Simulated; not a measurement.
# YAl2Pd5: from the listed structure to its properties

Aim: for YAl2Pd5, relax cell and atoms and compute bands, density of states and charges.

Computed with an electronic-structure code (DFT LDA, scalar-relativistic, plane waves, PAW, unless a step's input says otherwise).

**Measured values to compare with.**

From “Giant Uniaxial Anisotropy in the Magnetic and Transport Properties of CePd5Al2”, 2008, arxiv:0803.1078, for a powder of YAl2Pd5: lattice constant a 4.1214 ± 0.0003 Å; lattice constant c 14.822 ± 0.001 Å.

How close the calculation comes is told below.

## (1) The system as given

It takes space group I4/mmm (No. 139, tetragonal). Conventional cell: a = 4.111 Å, b = 4.111 Å, c = 14.890 Å, α = 90.00°, β = 90.00°, γ = 90.00°. Y (site symmetry 4/mmm) is surrounded by 12 Pd at 2.91 to 2.98 Å. Al (site symmetry 4mm) is surrounded by 8 Pd at 2.55 to 2.61 Å and 4 Al at 2.91 Å. Around Pd (site symmetry 4/mmm) lie 4 Y at 2.91 Å and 8 Pd at 2.98 Å. Around Pd (site symmetry 2mm) lie 4 Al at 2.55 to 2.61 Å and 6 Pd at 2.91 to 2.98 Å and 2 Y at 2.98 Å.

As a file:

```
CELL_PARAMETERS angstrom
-2.05544 2.05544 7.44508
2.05544 -2.05544 7.44508
2.05544 2.05544 -7.44508
ATOMIC_POSITIONS crystal
Y 0.00000 0.00000 0.00000
Al 0.74669 0.74669 0.00000
Al 0.25331 0.25331 0.00000
Pd 0.50000 0.50000 0.00000
Pd 0.85518 0.35518 0.50000
Pd 0.35518 0.85518 0.50000
Pd 0.14482 0.64482 0.50000
Pd 0.64482 0.14482 0.50000
```

The structure comes from the Materials Project (structure only).

## (2) Quick check of gap, pressure and forces

Contents of input.yaml:

```yaml
crystal:
  lattice:
    - [-2.0554385, 2.0554385, 7.44508405]
    - [2.0554385, -2.0554385, 7.44508405]
    - [2.0554385, 2.0554385, -7.44508405]
  atoms:
    - { symbol: "Y", position: [0.0, 0.0, 0.0] }
    - { symbol: Al, position: [0.74668546, 0.74668546, 0.0] }
    - { symbol: Al, position: [0.25331454, 0.25331454, 0.0] }
    - { symbol: Pd, position: [0.5, 0.5, 0.0] }
    - { symbol: Pd, position: [0.85517617, 0.35517617, 0.5] }
    - { symbol: Pd, position: [0.35517617, 0.85517617, 0.5] }
    - { symbol: Pd, position: [0.14482383, 0.64482383, 0.5] }
    - { symbol: Pd, position: [0.64482383, 0.14482383, 0.5] }
basis:
  ecutwfc: 420
kpoints:
  mp_grid: { grid: [6, 6, 6] }
hamiltonian:
  xc: lda
scf:
  occupations: { method: gaussian, width: 0.1 }
output:
  forces: true
  stress: true
  eigenvalues: true
```

On the command line:

```sh
$ dft run input.yaml --threads 2 --pin off --max-ram 5120MiB --backend cpu --events-out ev --progress --plain --runs-dir out
```

Log, shortened:

```text
Warning: RAYON_NUM_THREADS=2 ignored (pool sized by the plan → 2); use --threads N
[...]
Pseudopotentials: kind: paw
Pseudopotential: Y, paw, valence charge 11, recommended cutoff 420 eV (normal), Y.paw
Pseudopotential: Al, paw, valence charge 3, recommended cutoff 420 eV (normal), Al.paw
Pseudopotential: Pd, paw, valence charge 18, recommended cutoff 420 eV (normal), Pd.paw
Functional definition: SPW92
[...]
Crystal: 8 atoms, lattice volume = 125.817 Å³
Basis set: ecut = 420 eV, 2509 PW (Γ), FFT grids on a1+a3, a2+a3, a3
Bands: 65, of which v1, the nominal top of the filled ones, is band 54 counted from 1 (53 counted from 0)
Symmetry: 16 space group operations
[...]
Entropy (-TS):   -0.008658 eV (-1.082 meV/atom)
Fermi energy:    16.199210 eV
[...]
--- Forces (eV/Å), atoms counted from 1 ---
  atom   1  Y      0.00000000     0.00000000    -0.00000000
  atom   2  Al     0.00000000     0.00000000    -0.03739891
  atom   3  Al     0.00000000     0.00000000     0.03739891
  atom   4  Pd    -0.00000000     0.00000000     0.00000000
  atom   5  Pd    -0.00000000     0.00000000     0.01194088
  atom   6  Pd    -0.00000000     0.00000000     0.01194088
  atom   7  Pd    -0.00000000    -0.00000000    -0.01194088
  atom   8  Pd     0.00000000     0.00000000    -0.01194088
[...]
--- Stress (GPa, compression-positive) ---
       -7.151816       0.000000       0.000000
        0.000000      -7.151816       0.000000
        0.000000       0.000000      -7.748674
  P = ⅓ Tr σ = -7.3508 GPa (-73.508 kbar)
--- Band table (eV; the first three rows and the last of 30) ---
[...]
```

Wall time 4.5 s (2 threads of Intel Xeon Platinum 8488C (Sapphire Rapids), shared host); peak memory 0.54 GiB.

From the probe: pressure -7.4 GPa, largest force 0.04 eV/Å, gap on this mesh none (metal). The gap decides the next run's mesh: 12×12×12 points.

[end of part 1 of 3]
